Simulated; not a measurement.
Program: an electronic-structure code.

The input (input.yaml):

```yaml
accuracy: low
crystal:
  lattice:
    - [4.772049, -8.273145, 0.0]
    - [4.772049, 8.273145, 0.0]
    - [-0.297646, 0.0, 7.197029]
  atoms:
    - { symbol: Na, position: [0.56735667, 0.04223879, 0.40739527] }
    - { symbol: Na, position: [0.04938196, 0.52944726, 0.93013279] }
    - { symbol: Na, position: [0.16528698, 0.27955922, 0.20282171] }
    - { symbol: Na, position: [0.75307488, 0.87357878, 0.24024277] }
    - { symbol: Na, position: [0.17552928, 0.88574344, 0.25433967] }
    - { symbol: Na, position: [0.84244498, 0.70123493, 0.75249035] }
    - { symbol: Na, position: [0.26765992, 0.12401213, 0.65897067] }
    - { symbol: Na, position: [0.8823649, 0.10818385, 0.74718637] }
    - { symbol: Ca, position: [0.94335196, 0.50154845, 0.41938246] }
    - { symbol: Ca, position: [0.53831309, 0.49263601, 0.39372715] }
    - { symbol: Ca, position: [0.47786567, 0.94515222, 0.89249319] }
    - { symbol: Ca, position: [0.46213909, 0.53887174, 0.91042979] }
    - { symbol: Sn, position: [0.31845255, 0.66061591, 0.4914291] }
    - { symbol: Sn, position: [0.67361319, 0.33420709, 0.96965269] }
    - { symbol: P, position: [0.78492147, 0.60906626, 0.12933624] }
    - { symbol: P, position: [0.3852951, 0.18637761, 0.03855389] }
    - { symbol: P, position: [0.79293491, 0.18932303, 0.10499485] }
    - { symbol: P, position: [0.20971789, 0.38015966, 0.56718784] }
    - { symbol: P, position: [0.60490388, 0.82539394, 0.63830536] }
    - { symbol: P, position: [0.16190085, 0.79289921, 0.61363312] }
    - { symbol: P, position: [0.35217203, 0.67877308, 0.12381659] }
    - { symbol: P, position: [0.66659836, 0.33081728, 0.63191864] }
basis:
  ecutwfc: 420.0
kpoints:
  mp_grid: { grid: [1, 1, 1] }
hamiltonian:
  xc: pbe
  dispersion: d3bj
scf:
  occupations: { method: fermi_dirac, width: 0.05 }
  lower_state_search: "off"
  max_iter: 64
md:
  timestep: -0.5
  n_steps: 25
  ensemble: nvt_nose_hoover
  temperature: 1440.0
  initial_velocities: maxwell_boltzmann
  seed: 132543
  nose_hoover: { tau: 200.0, chain_length: 3 }
```

Run as:

```bash
$ dft run input.yaml --threads 1 --pin off --max-ram 3072MiB --backend cpu --events-out ev --progress --plain --runs-dir out
```

Does this input run?

The program refused the input.

```
Error: invalid value for `md.timestep`: must be finite and > 0; got -0.5 fs
```

Time and hardware: the PBE-D3(BJ) dynamics run behind this (22 atoms in its input) lasted 0.03 s of wall time on one thread of Arm Neoverse N1. The host was shared, and the program was a development build.
